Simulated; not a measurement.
# SiGeH4 (singlet): one geometry, many settings at a displaced geometry (v2)

What do other methods and options give for SiGeH4 (singlet) at this geometry, and how long do they take?

Computed with an electronic-structure code, Gaussian basis. Level: the settings change from run to run.

9 further runs of the same task are left out: 3 that didn't finish, 6 set aside as unsound or not needed.

### Step 1. The system

The geometry is a PBE0/def2-TZVP stationary point (not a proven minimum) with its atoms shifted at random (size 0.100 Å). No spin-orbit coupling is included. The filled d shell of Ge may be among the frozen orbitals whatever the setting's name suggests; the logs give the count.

6 atoms, charge 0, spin multiplicity 1.

Atoms are counted from 1 here; the program's logs count them from 0.

Bond lengths: Si1–Ge2 2.424 Å, Si1–H3 1.505 Å, Ge2–H4 1.620 Å, Ge2–H5 1.577 Å, Ge2–H6 1.382 Å. Angles: Ge2–Si1–H3 88.5°, Si1–Ge2–H4 112.0°, Si1–Ge2–H5 109.1°, Si1–Ge2–H6 119.8°, H4–Ge2–H5 97.9°, H4–Ge2–H6 110.5°, H5–Ge2–H6 105.0°.

### Step 2. HF/def2-mTZVP

Input file in.yaml:

```yaml
crystal:
  periodic: [false, false, false]
  atoms:
    - {symbol: Si, position_ang: [0.115368, -0.096190, 1.762187]}
    - {symbol: Ge, position_ang: [-0.048988, 0.018480, -0.653459]}
    - {symbol: H, position_ang: [0.029801, 1.405478, 1.800618]}
    - {symbol: H, position_ang: [0.079390, -1.443486, -1.339239]}
    - {symbol: H, position_ang: [1.277671, 0.646267, -1.230827]}
    - {symbol: H, position_ang: [-1.071067, 0.740181, -1.239261]}
basis:
  gaussian: {orbitals: def2-mTZVP}
magnetization: {spin_polarized: true, initial_magnetization: 0}
hamiltonian: {xc: hf}
output: {orbitals: {seedname: orbitals}}
```

Launch:

```sh
$ dft run in.yaml --threads 1 --pin off --events-out ev --progress --plain --max-ram 2393MiB
```

What it wrote:

```text
Functional definition: HF
  name "HF"
  cite "Fock, Z. Phys. 61, 126 (1930) doi:10.1007/BF01340294"
  parent pbe
  exchange = exact_x
  correlation = 0
667 factors; integrals over basis functions are off by at most 7.9e-4 eV
mean field evaluation 1: about -64395.7232 eV, gradient 8.2e0 eV
mean field evaluation 2: about -64395.7232 eV, gradient 8.2e0 eV
mean field evaluation 4: about -64396.5582 eV, gradient 1.1e0 eV
mean field evaluation 8: about -64396.5686 eV, gradient 1.4e-3 eV
mean field evaluation 16: about -64396.6552 eV, gradient 5.5e-3 eV
mean field evaluation 32: about -64390.3740 eV, gradient 1.0e1 eV
mean field -64396.65515658 eV, -2366.5334273837 hartree, gradient 3.2e-5 eV, S^2 0.394642; 2 other end points of the search recorded, 0 dependent functions left out
reference -64396.65515658 eV, -2366.5334273837 hartree; 25, 25 occupied and 45, 45 virtual orbitals, 667 factors
Total energy: -64396.65515658 eV, -2366.5334273837 hartree
```

Run time: 4.8 s. Hardware: 1 thread of Arm Neoverse N1, shared host.

From the report: ⟨S²⟩ of the determinant 0.395 (pure singlet: 0.00).

### Step 3. HF/cc-pVDZ

Edit in.yaml of step 2 so:

```diff
@@ -10,5 +10,6 @@
 basis:
-  gaussian: {orbitals: def2-mTZVP}
-magnetization: {spin_polarized: true, initial_magnetization: 0}
+  gaussian: {orbitals: cc-pVDZ}
+magnetization: {spin_polarized: false}
 hamiltonian: {xc: hf}
+scf: {lower_state_search: full}
 output: {orbitals: {seedname: orbitals}}
```

Launched as before.

What it wrote:

```text
Functional definition: HF
  name "HF"
  cite "Fock, Z. Phys. 61, 126 (1930) doi:10.1007/BF01340294"
  parent pbe
  exchange = exact_x
  correlation = 0
683 factors; integrals over basis functions are off by at most 1.3e-3 eV
mean field evaluation 1: about -64395.1188 eV, gradient 1.1e1 eV
mean field evaluation 2: about -64395.1250 eV, gradient 1.1e1 eV
mean field evaluation 4: about -64395.9194 eV, gradient 8.1e-1 eV
mean field evaluation 8: about -64395.9255 eV, gradient 4.3e-5 eV
mean field -64395.92550887 eV, -2366.5066133249 hartree, gradient 6.2e-5 eV, S^2 0.000000; 0 other end points of the search recorded, 0 dependent functions left out
reference -64395.92550887 eV, -2366.5066133249 hartree; 25, 25 occupied and 40, 40 virtual orbitals, 683 factors
Total energy: -64395.92550887 eV, -2366.5066133249 hartree
```

Wall time 1.3 s (1 thread of Arm Neoverse N1, shared host).

### Step 4. FCI/STO-3G

Edit in.yaml of step 3 so:

```diff
@@ -10,6 +10,3 @@
 basis:
-  gaussian: {orbitals: cc-pVDZ}
-magnetization: {spin_polarized: false}
-hamiltonian: {xc: hf}
-scf: {lower_state_search: full}
-output: {orbitals: {seedname: orbitals}}
+  gaussian: {orbitals: STO-3G}
+correlation: {method: fci, electrons: outside_noble_gas}
```

Launched as before.

What it wrote:

```text
Functional definition: HF
  name "HF"
  cite "Fock, Z. Phys. 61, 126 (1930) doi:10.1007/BF01340294"
  parent pbe
  exchange = exact_x
  correlation = 0
461 factors; integrals over basis functions are off by at most 4.7e-8 eV
mean field evaluation 1: about -63663.6042 eV, gradient 8.8e0 eV
mean field evaluation 2: about -63663.6130 eV, gradient 8.7e0 eV
mean field evaluation 4: about -63664.0629 eV, gradient 4.8e-1 eV
mean field evaluation 8: about -63664.0647 eV, gradient 7.7e-7 eV
mean field -63664.06465415 eV, -2339.6112229871 hartree, gradient 5.5e-6 eV, S^2 0.000000; 0 other end points of the search recorded, 0 dependent functions left out; unrestricted orbitals would lower it
19 core orbitals not correlated, not the lowest: weight in the atoms' cores, before any rotation towards them, 0.823 or more for the frozen orbitals, at most 0.142 for the correlated occupied ones
reference -63664.06465415 eV, -2339.6112229871 hartree; 6, 6 occupied and 6, 6 virtual orbitals, 461 factors
state -63666.79031319 eV, -2339.7113891093 hartree
Total energy: -63666.79031319 eV, -2339.7113891093 hartree
```

It took 6.5 s on 1 thread of Arm Neoverse N1, shared host.

From the report: 853,776 determinants, symmetry A.

### Step 5. BCCD(T)/cc-pVDZ

Edit in.yaml of step 4 so:

```diff
@@ -10,3 +10,5 @@
 basis:
-  gaussian: {orbitals: STO-3G}
-correlation: {method: fci, electrons: outside_noble_gas}
+  gaussian: {orbitals: cc-pVDZ}
+magnetization: {spin_polarized: true, initial_magnetization: 0}
+hamiltonian: {xc: {name: PBE}}
+correlation: {method: bccd_t, electrons: outside_noble_gas}
```

Launched as before.

What it wrote:

```text
Functional definition: PBE
  name "PBE"
  cite "Perdew, Burke & Ernzerhof, Phys. Rev. Lett. 77, 3865 (1996) doi:10.1103/PhysRevLett.77.3865"
  parent pbe
  parameter kappa = 0.804
  parameter beta = 0.06672455060314922
  exchange = pbe_x(kappa = kappa, mu = beta*pi^2/3)
  correlation = pbe_c(beta = beta)
683 factors; integrals over basis functions are off by at most 1.3e-3 eV
mean field evaluation 1: about -64443.6394 eV, gradient 1.1e1 eV
mean field evaluation 2: about -64443.6334 eV, gradient 1.1e1 eV
mean field evaluation 4: about -64444.5133 eV, gradient 4.0e0 eV
mean field evaluation 8: about -64444.6593 eV, gradient 3.4e-2 eV
mean field evaluation 16: about -64444.6593 eV, gradient 6.4e-6 eV
mean field evaluation 32: about -64442.1347 eV, gradient 1.1e1 eV
mean field -64444.65927580 eV, -2368.2975462268 hartree, gradient 6.4e-6 eV, S^2 0.000000; 2 other end points of the search recorded, 0 dependent functions left out
19 core orbitals not correlated: weight in the atoms' cores, before any rotation towards them, 0.998 or more for the frozen orbitals, at most 0.000 for the correlated occupied ones
reference -64395.06257470 eV, -2366.4749010791 hartree; 6, 6 occupied and 40, 40 virtual orbitals, 683 factors
second order -5.31694455 eV of doubles, -0.38076898 eV of singles
cycle   1  -6.45053240 eV  change   -7.6e-1 eV  update   7.4e-2
cycle   2  -6.70933519 eV  change   -2.6e-1 eV  update   2.9e-2
cycle   3  -6.77832359 eV  change   -6.9e-2 eV  update   1.2e-2
cycle   4  -6.78001437 eV  change   -1.7e-3 eV  update   5.5e-3
cycle   5  -6.77940992 eV  change    6.0e-4 eV  update   2.0e-3
cycle   6  -6.77932890 eV  change    8.1e-5 eV  update   7.7e-4
cycle   7  -6.77931747 eV  change    1.1e-5 eV  update   2.4e-4
cycle   8  -6.77934620 eV  change   -2.9e-5 eV  update   8.1e-5
cycle   9  -6.77934311 eV  change    3.1e-6 eV  update   2.9e-5
cycle  10  -6.77933695 eV  change    6.2e-6 eV  update   1.1e-5
perturbative correction -0.16738306 eV, -0.0061512141 hartree
Total energy: -64402.00929471 eV, -2366.7301883309 hartree
```

Run time: 10 s. Hardware: 1 thread of Arm Neoverse N1, shared host.

From the report: ⟨S²⟩ of the determinant 0.000 (pure singlet: 0.00); correlation -6.9467 eV; largest double amplitude 0.08.

### Step 6. BCCD(T) on RHF/6-31G*

Edit in.yaml of step 5 so:

```diff
@@ -10,5 +10,6 @@
 basis:
-  gaussian: {orbitals: cc-pVDZ}
-magnetization: {spin_polarized: true, initial_magnetization: 0}
-hamiltonian: {xc: {name: PBE}}
+  gaussian: {orbitals: "6-31G*"}
+magnetization: {spin_polarized: false}
 correlation: {method: bccd_t, electrons: outside_noble_gas}
+accuracy: high
+output: {forces: true}
```

The command is unchanged.

What it wrote:

```text
Functional definition: HF
  name "HF"
  cite "Fock, Z. Phys. 61, 126 (1930) doi:10.1007/BF01340294"
  parent pbe
  exchange = exact_x
  correlation = 0
1220 factors; integrals over basis functions are off by at most 4.4e-9 eV
mean field evaluation 1: about -64387.5881 eV, gradient 1.1e1 eV
mean field evaluation 2: about -64387.6204 eV, gradient 1.1e1 eV
mean field evaluation 4: about -64388.3578 eV, gradient 8.7e-1 eV
mean field evaluation 8: about -64388.3639 eV, gradient 1.0e-3 eV
mean field evaluation 16: about -64388.3210 eV, gradient 2.6e-1 eV
mean field -64388.36388460 eV, -2366.2287287584 hartree, gradient 2.9e-8 eV, S^2 0.000000; 0 other end points of the search recorded, 0 dependent functions left out; unrestricted orbitals would lower it
19 core orbitals not correlated: weight in the atoms' cores, before any rotation towards them, 0.999 or more for the frozen orbitals, at most 0.000 for the correlated occupied ones
reference -64388.36388460 eV, -2366.2287287584 hartree; 6, 6 occupied and 37, 37 virtual orbitals, 1220 factors
second order -4.02303021 eV of doubles, -0.00000000 eV of singles
cycle   1  -4.81286427 eV  change   -7.9e-1 eV  update   8.2e-2
cycle   2  -5.15828709 eV  change   -3.5e-1 eV  update   3.5e-2
cycle   3  -5.17807266 eV  change   -2.0e-2 eV  update   1.1e-2
cycle   4  -5.17368315 eV  change    4.4e-3 eV  update   4.3e-3
cycle   5  -5.17375306 eV  change   -7.0e-5 eV  update   1.7e-3
cycle   6  -5.17380213 eV  change   -4.9e-5 eV  update   6.3e-4
cycle   7  -5.17379216 eV  change    1.0e-5 eV  update   2.5e-4
cycle   8  -5.17394616 eV  change   -1.5e-4 eV  update   8.5e-5
cycle   9  -5.17393762 eV  change    8.5e-6 eV  update   3.1e-5
cycle  10  -5.17392535 eV  change    1.2e-5 eV  update   1.1e-5
cycle  11  -5.17392516 eV  change    1.9e-7 eV  update   4.9e-6
cycle  12  -5.17392642 eV  change   -1.3e-6 eV  update   2.2e-6
cycle  13  -5.17392731 eV  change   -8.8e-7 eV  update   1.1e-6
cycle  14  -5.17392640 eV  change    9.1e-7 eV  update   5.2e-7
cycle  15  -5.17392610 eV  change    3.0e-7 eV  update   2.0e-7
cycle  16  -5.17392616 eV  change   -6.1e-8 eV  update   1.0e-7
cycle  17  -5.17392619 eV  change   -3.4e-8 eV  update   6.6e-8
cycle  18  -5.17392622 eV  change   -2.6e-8 eV  update   4.2e-8
cycle  19  -5.17392623 eV  change   -8.9e-9 eV  update   3.4e-8
cycle  20  -5.17392623 eV  change   -4.1e-9 eV  update   2.8e-8
cycle  21  -5.17392656 eV  change   -3.3e-7 eV  update   1.5e-7
cycle  22  -5.17392667 eV  change   -1.0e-7 eV  update   5.7e-8
cycle  23  -5.17392669 eV  change   -1.9e-8 eV  update   2.1e-8
cycle  24  -5.17392669 eV  change   -3.5e-9 eV  update   9.0e-9
cycle  25  -5.17392669 eV  change   -1.5e-9 eV  update   4.6e-9
cycle  26  -5.17392669 eV  change  -5.9e-10 eV  update   2.4e-9
cycle  27  -5.17392669 eV  change  -4.7e-10 eV  update   1.3e-9
perturbative correction -0.14827966 eV, -0.0054491769 hartree
the calculation of the forces begins
Total energy: -64393.68609095 eV, -2366.4243162343 hartree
Atom 0 at     0.115368    -0.096190     1.762187 Å, force     0.038439    -0.321878     0.090119 eV/Å
Atom 1 at    -0.048988     0.018480    -0.653459 Å, force     3.617537    -3.058151     0.859193 eV/Å
Atom 2 at     0.029801     1.405478     1.800618 Å, force    -0.045789     0.475730     0.141767 eV/Å
Atom 3 at     0.079390    -1.443486    -1.339239 Å, force    -0.348519     0.612921     0.341816 eV/Å
Atom 4 at     1.277671     0.646267    -1.230827 Å, force    -0.002970     0.156100     0.253653 eV/Å
Atom 5 at    -1.071067     0.740181    -1.239261 Å, force    -3.258697     2.135277    -1.686548 eV/Å
Dipole moment:    -0.098869     0.113904     0.122926 e Å
```

It took 16 s on 1 thread of Arm Neoverse N1, shared host; peak memory 0.25 GiB.

From the report: correlation -5.3222 eV; largest double amplitude 0.09.

### Step 7. BCCD(T) on RHF/6-31G

Edit in.yaml of step 6 so:

```diff
@@ -10,6 +10,4 @@
 basis:
-  gaussian: {orbitals: "6-31G*"}
+  gaussian: {orbitals: 6-31G}
 magnetization: {spin_polarized: false}
 correlation: {method: bccd_t, electrons: outside_noble_gas}
-accuracy: high
-output: {forces: true}
```

Same command.

What it wrote:

```text
Functional definition: HF
  name "HF"
  cite "Fock, Z. Phys. 61, 126 (1930) doi:10.1007/BF01340294"
  parent pbe
  exchange = exact_x
  correlation = 0
518 factors; integrals over basis functions are off by at most 5.6e-4 eV
mean field evaluation 1: about -64385.3449 eV, gradient 9.5e0 eV
mean field evaluation 2: about -64385.3836 eV, gradient 9.6e0 eV
mean field evaluation 4: about -64385.9341 eV, gradient 1.0e0 eV
mean field evaluation 8: about -64385.9390 eV, gradient 1.1e-3 eV
mean field evaluation 16: about -64385.9389 eV, gradient 7.5e-2 eV
mean field -64385.93899234 eV, -2366.1396156116 hartree, gradient 5.1e-6 eV, S^2 0.000000; 0 other end points of the search recorded, 0 dependent functions left out; unrestricted orbitals would lower it
19 core orbitals not correlated: weight in the atoms' cores, before any rotation towards them, 0.997 or more for the frozen orbitals, at most 0.001 for the correlated occupied ones
reference -64385.93899234 eV, -2366.1396156116 hartree; 6, 6 occupied and 25, 25 virtual orbitals, 518 factors
second order -2.60823108 eV of doubles, -0.00000000 eV of singles
cycle   1  -3.24386159 eV  change   -6.4e-1 eV  update   7.6e-2
cycle   2  -3.56805165 eV  change   -3.2e-1 eV  update   3.3e-2
cycle   3  -3.57787767 eV  change   -9.8e-3 eV  update   9.0e-3
cycle   4  -3.57668702 eV  change    1.2e-3 eV  update   3.7e-3
cycle   5  -3.57709062 eV  change   -4.0e-4 eV  update   1.6e-3
cycle   6  -3.57677377 eV  change    3.2e-4 eV  update   5.4e-4
cycle   7  -3.57685543 eV  change   -8.2e-5 eV  update   2.2e-4
cycle   8  -3.57695945 eV  change   -1.0e-4 eV  update   7.3e-5
cycle   9  -3.57692510 eV  change    3.4e-5 eV  update   2.7e-5
cycle  10  -3.57692867 eV  change   -3.6e-6 eV  update   1.4e-5
perturbative correction -0.06173850 eV, -0.0022688482 hartree
Total energy: -64389.57765952 eV, -2366.2733341640 hartree
```

It took 1.5 s on 1 thread of Arm Neoverse N1, shared host.

From the report: correlation -3.6387 eV; largest double amplitude 0.09.

### Step 8. CCSD(T)/def2-mTZVP

Edit in.yaml of step 7 so:

```diff
@@ -10,4 +10,5 @@
 basis:
-  gaussian: {orbitals: 6-31G}
-magnetization: {spin_polarized: false}
-correlation: {method: bccd_t, electrons: outside_noble_gas}
+  gaussian: {orbitals: def2-mTZVP}
+magnetization: {spin_polarized: true, initial_magnetization: 0}
+hamiltonian: {xc: {name: r2SCAN}}
+correlation: {method: ccsd_t, electrons: outside_noble_gas}
```

Launched as before.

What it wrote:

```text
Functional definition: r2SCAN
  name "r2SCAN"
  cite "Furness, Kaplan, Ning, Perdew & Sun, J. Phys. Chem. Lett. 11, 8208 (2020) doi:10.1021/acs.jpclett.0c02405"
  cite "Furness, Kaplan, Ning, Perdew & Sun, J. Phys. Chem. Lett. 11, 9248 (2020) doi:10.1021/acs.jpclett.0c03077"
  parent r2scan
  parameter k0 = 0.174
  parameter k1 = 0.065
  parameter a1 = 4.9479
  exchange = r2scan_x(k0 = k0, k1 = k1, a1 = a1)
  correlation = r2scan_c
667 factors; integrals over basis functions are off by at most 7.9e-4 eV
mean field evaluation 1: about -64456.4632 eV, gradient 1.3e1 eV
mean field evaluation 2: about -64456.4619 eV, gradient 1.3e1 eV
mean field evaluation 4: about -64457.1901 eV, gradient 1.8e0 eV
mean field evaluation 8: about -64457.2150 eV, gradient 2.6e-2 eV
mean field evaluation 16: about -64457.2150 eV, gradient 5.6e-6 eV
mean field evaluation 32: about -64457.1645 eV, gradient 2.1e0 eV
mean field -64457.22793997 eV, -2368.7594361157 hartree, gradient 2.1e-6 eV, S^2 0.189268; 4 other end points of the search recorded, 0 dependent functions left out
19 core orbitals not correlated: weight in the atoms' cores, before any rotation towards them, 0.998 or more for the frozen orbitals, at most 0.001 for the correlated occupied ones
reference -64395.87469544 eV, -2366.5047459657 hartree; 6, 6 occupied and 45, 45 virtual orbitals, 667 factors
second order -4.36456616 eV of doubles, -0.31958401 eV of singles
cycle   1  -5.24395797 eV  change   -5.7e-1 eV  update   7.3e-2
cycle   2  -5.50100795 eV  change   -2.6e-1 eV  update   3.3e-2
cycle   3  -5.55313292 eV  change   -5.2e-2 eV  update   2.1e-2
cycle   4  -5.57245212 eV  change   -1.9e-2 eV  update   1.8e-2
cycle   5  -5.59573019 eV  change   -2.3e-2 eV  update   1.4e-2
cycle   6  -5.61508493 eV  change   -1.9e-2 eV  update   9.2e-3
cycle   7  -5.62023203 eV  change   -5.1e-3 eV  update   4.6e-3
cycle   8  -5.62315388 eV  change   -2.9e-3 eV  update   1.6e-3
cycle   9  -5.62278740 eV  change    3.7e-4 eV  update   7.5e-4
cycle  10  -5.62247058 eV  change    3.2e-4 eV  update   2.3e-4
cycle  11  -5.62252308 eV  change   -5.3e-5 eV  update   8.6e-5
cycle  12  -5.62252215 eV  change    9.4e-7 eV  update   4.0e-5
cycle  13  -5.62251692 eV  change    5.2e-6 eV  update   1.6e-5
cycle  14  -5.62250329 eV  change    1.4e-5 eV  update   7.9e-6
perturbative correction -0.17200137 eV, -0.0063209336 hartree
Total energy: -64401.66920009 eV, -2366.7176900842 hartree
```

Wall time 27 s (1 thread of Arm Neoverse N1, shared host).

From the report: ⟨S²⟩ of the determinant 0.189 (pure singlet: 0.00); correlation -5.7945 eV; T1 0.055; largest double amplitude 0.09. The orbitals are Kohn-Sham ones, so correlation energy and T1 don't compare with those on Hartree-Fock orbitals.

### Step 9. HF/6-31G

Edit in.yaml of step 8 so:

```diff
@@ -10,5 +10,5 @@
 basis:
-  gaussian: {orbitals: def2-mTZVP}
+  gaussian: {orbitals: 6-31G}
 magnetization: {spin_polarized: true, initial_magnetization: 0}
-hamiltonian: {xc: {name: r2SCAN}}
-correlation: {method: ccsd_t, electrons: outside_noble_gas}
+hamiltonian: {xc: hf}
+output: {orbitals: {seedname: orbitals}}
```

Launched as before.

What it wrote:

```text
Functional definition: HF
  name "HF"
  cite "Fock, Z. Phys. 61, 126 (1930) doi:10.1007/BF01340294"
  parent pbe
  exchange = exact_x
  correlation = 0
518 factors; integrals over basis functions are off by at most 5.6e-4 eV
mean field evaluation 1: about -64385.3449 eV, gradient 6.7e0 eV
mean field evaluation 2: about -64385.3836 eV, gradient 6.8e0 eV
mean field evaluation 4: about -64385.9342 eV, gradient 7.3e-1 eV
mean field evaluation 8: about -64385.9390 eV, gradient 9.1e-4 eV
mean field evaluation 16: about -64386.0064 eV, gradient 8.2e-2 eV
mean field evaluation 32: about -64385.9851 eV, gradient 4.3e-1 eV
mean field evaluation 64: about -64385.9390 eV, gradient 5.1e-5 eV
mean field -64386.00677237 eV, -2366.1421064819 hartree, gradient 2.3e-5 eV, S^2 0.359305; 2 other end points of the search recorded, 0 dependent functions left out
reference -64386.00677237 eV, -2366.1421064819 hartree; 25, 25 occupied and 25, 25 virtual orbitals, 518 factors
Total energy: -64386.00677237 eV, -2366.1421064819 hartree
```

It took 2.4 s on 1 thread of Arm Neoverse N1, shared host.

From the report: ⟨S²⟩ of the determinant 0.359 (pure singlet: 0.00).

### Step 10. CCSD on RHF/cc-pVDZ

Edit in.yaml of step 9 so:

```diff
@@ -10,5 +10,4 @@
 basis:
-  gaussian: {orbitals: 6-31G}
-magnetization: {spin_polarized: true, initial_magnetization: 0}
-hamiltonian: {xc: hf}
-output: {orbitals: {seedname: orbitals}}
+  gaussian: {orbitals: cc-pVDZ, fitting: {mean_field: def2-universal-jkfit}}
+magnetization: {spin_polarized: false}
+correlation: {method: ccsd, electrons: outside_noble_gas}
```

Same command.

What it wrote:

```text
Functional definition: HF
  name "HF"
  cite "Fock, Z. Phys. 61, 126 (1930) doi:10.1007/BF01340294"
  parent pbe
  exchange = exact_x
  correlation = 0
466 factors; integrals over basis functions are off by at most 4.1e-1 eV
mean field evaluation 1: about -64395.1258 eV, gradient 1.1e1 eV
mean field evaluation 2: about -64395.8386 eV, gradient 3.2e0 eV
mean field evaluation 4: about -64395.9246 eV, gradient 2.1e-1 eV
mean field evaluation 8: about -64395.8385 eV, gradient 3.2e0 eV
mean field -64395.92509010 eV, -2366.5065979353 hartree, gradient 1.6e-6 eV, S^2 0.000000; 0 other end points of the search recorded, 0 dependent functions left out; unrestricted orbitals would lower it
19 core orbitals not correlated: weight in the atoms' cores, before any rotation towards them, 0.999 or more for the frozen orbitals, at most 0.001 for the correlated occupied ones
reference -64395.92509010 eV, -2366.5065979353 hartree; 6, 6 occupied and 40, 40 virtual orbitals, 466 factors
second order -4.96545463 eV of doubles, -0.00000000 eV of singles
cycle   1  -5.88208401 eV  change   -9.2e-1 eV  update   8.1e-2
cycle   2  -6.24810789 eV  change   -3.7e-1 eV  update   3.2e-2
cycle   3  -6.26905423 eV  change   -2.1e-2 eV  update   1.1e-2
cycle   4  -6.26729973 eV  change    1.8e-3 eV  update   4.3e-3
cycle   5  -6.26720104 eV  change    9.9e-5 eV  update   1.6e-3
cycle   6  -6.26720122 eV  change   -1.8e-7 eV  update   6.4e-4
cycle   7  -6.26724183 eV  change   -4.1e-5 eV  update   2.5e-4
cycle   8  -6.26734006 eV  change   -9.8e-5 eV  update   8.7e-5
cycle   9  -6.26732075 eV  change    1.9e-5 eV  update   3.2e-5
cycle  10  -6.26731248 eV  change    8.3e-6 eV  update   1.2e-5
Total energy: -64402.19240258 eV, -2366.7369174208 hartree
```

It took 1.4 s on 1 thread of Arm Neoverse N1, shared host.

From the report: correlation -6.2673 eV; T1 0.015; largest double amplitude 0.08.

### Step 11. The runs in one table

```csv
level,correlated,functions,energy (eV),time
HF/def2-mTZVP,,70,-64396.6552,4.8 s
HF/cc-pVDZ,,65,-64395.9255,1.3 s
FCI/STO-3G,outside noble gas,31,-63666.7903,6.5 s
BCCD(T)/cc-pVDZ (on PBE orbitals),outside noble gas,65,-64402.0093,10 s
BCCD(T) on RHF/6-31G*,outside noble gas,62,-64393.6861,16 s
BCCD(T) on RHF/6-31G,outside noble gas,50,-64389.5777,1.5 s
CCSD(T)/def2-mTZVP (on r2SCAN orbitals),outside noble gas,70,-64401.6692,27 s
HF/6-31G,,50,-64386.0068,2.4 s
CCSD on RHF/cc-pVDZ,outside noble gas,65,-64402.1924,1.4 s
```

### Step 12. Results

| quantity | value |
| --- | --- |
| runs | 9 |
| quickest | HF/cc-pVDZ, 1.3 s |
| slowest | CCSD(T)/def2-mTZVP (on r2SCAN orbitals), 27 s |

What this shows: Total energies in different bases, with other cores or another treatment of relativity can't be set against each other. CCSD(T)/def2-mTZVP (on r2SCAN orbitals) took 20 times as long as HF/cc-pVDZ; the jobs differ in more than the method.
